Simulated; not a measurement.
# Te4Pt3: relaxation and set-up runs

The task: find the equilibrium structure of Te4Pt3, then run the references that a scan would need.

Program: an electronic-structure code. Level of theory: DFT PBE, scalar-relativistic, plane waves, PAW. These are calculated values, not measurements.

**Experimental background.**

From “Unveiling the Mechanisms Ruling the Efficient Hydrogen Evolution Reaction with Mitrofanovite Pt3Te4”, 2021, pmc:8436201, for a bulk crystal of Te4Pt3: lattice constant a 3.99 Å; lattice constant c 35.4 Å.

The results are compared with them further down.

**1. The system as given**

It takes space group R-3m (No. 166, trigonal). The conventional cell has a = 3.988 Å, b = 3.988 Å, c = 35.390 Å, α = 90.00°, β = 90.00°, γ = 120.00°. Around Te (site symmetry 3m) lie 3 Pt at 2.64 Å. Around Te (site symmetry 3m) lie 3 Pt at 2.67 Å. Pt (site symmetry -3m) is surrounded by 6 Te at 2.67 Å. Pt (site symmetry 3m) is surrounded by 3 Te at 2.64 Å and 3 Pt at 2.73 Å.

Coordinates:

```cif
data_structure
_symmetry_space_group_name_H-M 'R-3m:H'
_symmetry_Int_Tables_number 166
_cell_length_a 3.9880
_cell_length_b 3.9880
_cell_length_c 35.3900
_cell_angle_alpha 90.000
_cell_angle_beta 90.000
_cell_angle_gamma 120.000
_cell_volume 487.44
loop_
_atom_site_label
_atom_site_type_symbol
_atom_site_symmetry_multiplicity
_atom_site_Wyckoff_symbol
_atom_site_fract_x
_atom_site_fract_y
_atom_site_fract_z
_atom_site_occupancy
Te1 Te 6 c 0.66667 0.33333 0.77633 1
Te2 Te 6 c 0.33333 0.66667 0.96167 1
Pt1 Pt 3 a 0.00000 0.00000 0.00000 1
Pt2 Pt 6 c 0.33333 0.66667 0.81267 1
```

Source of the structure: the Crystallography Open Database.

**2. Quick check of gap, pressure and forces**

Contents of input.yaml:

```yaml
crystal:
  lattice:
    - [1.9940001493, 1.151236523, 11.79667]
    - [-1.9940001493, 1.151236523, 11.79667]
    - [0.0, -2.302473046, 11.79667]
  atoms:
    - { symbol: Te, position: [0.443, 0.443, 0.443] }
    - { symbol: Te, position: [0.557, 0.557, 0.557] }
    - { symbol: Te, position: [0.295, 0.295, 0.295] }
    - { symbol: Te, position: [0.705, 0.705, 0.705] }
    - { symbol: Pt, position: [0.0, 0.0, 0.0] }
    - { symbol: Pt, position: [0.146, 0.146, 0.146] }
    - { symbol: Pt, position: [0.854, 0.854, 0.854] }
basis:
  ecutwfc: 420
kpoints:
  mp_grid: { grid: [6, 6, 6] }
hamiltonian:
  xc: pbe
  pseudopotentials: { kind: paw, paw: { folder: soft_1 } }
scf:
  occupations: { method: gaussian, width: 0.1 }
output:
  forces: true
  stress: true
  eigenvalues: true
```

On the command line:

```console
$ dft run input.yaml --threads 4 --pin off --max-ram 8192MiB --backend cpu --events-out ev --progress --plain --runs-dir out
```

The log of the run (excerpt; [...] marks lines left out):

```text
[...]
SCF converged after 10 iterations
Free energy (F): -65496.794848 eV
[...]
E sigma→0 (E₀):  -65496.789027 eV
Entropy (-TS):   -0.011642 eV (-1.663 meV/atom)
Fermi energy:    14.318573 eV
[...]
--- Forces (eV/Å), atoms counted from 1 ---
  atom   1  Te    -0.00000000     0.00000000     0.48920217
  atom   2  Te    -0.00000000    -0.00000000    -0.48920217
  atom   3  Te    -0.00000000    -0.00000000    -0.31440421
  atom   4  Te     0.00000000     0.00000000     0.31440421
  atom   5  Pt     0.00000000     0.00000000    -0.00000000
  atom   6  Pt     0.00000000     0.00000000    -0.26837367
  atom   7  Pt    -0.00000000    -0.00000000     0.26837367
[...]
--- Stress (GPa, compression-positive) ---
        4.037849      -0.000000       0.000000
       -0.000000       4.037849       0.000000
        0.000000       0.000000       3.219223
  P = ⅓ Tr σ = 3.7650 GPa (37.650 kbar)
--- Band table (eV; the first three rows and the last of 32) ---
[...]
```


Read-out: pressure 3.8 GPa, largest force 0.49 eV/Å, gap on this mesh none (metal). By this gap the next run takes a mesh of 12×12×12.

(Continued in part 2 of 3.)

Run times: 5 timed runs behind this (inputs of 7 to 8 atoms) needed 9.7 s to 6.6 min of wall time each (median 81 s), on 4 threads of Arm Neoverse N1. Among them: PBE single point (2 runs, 7 to 8 atoms), 9.7 to 81 s each; PBE cell relaxation (7 atoms), 6.6 min. Each time covers all that its run computed. The hosts were shared, so the times are rough. The program was a development build.
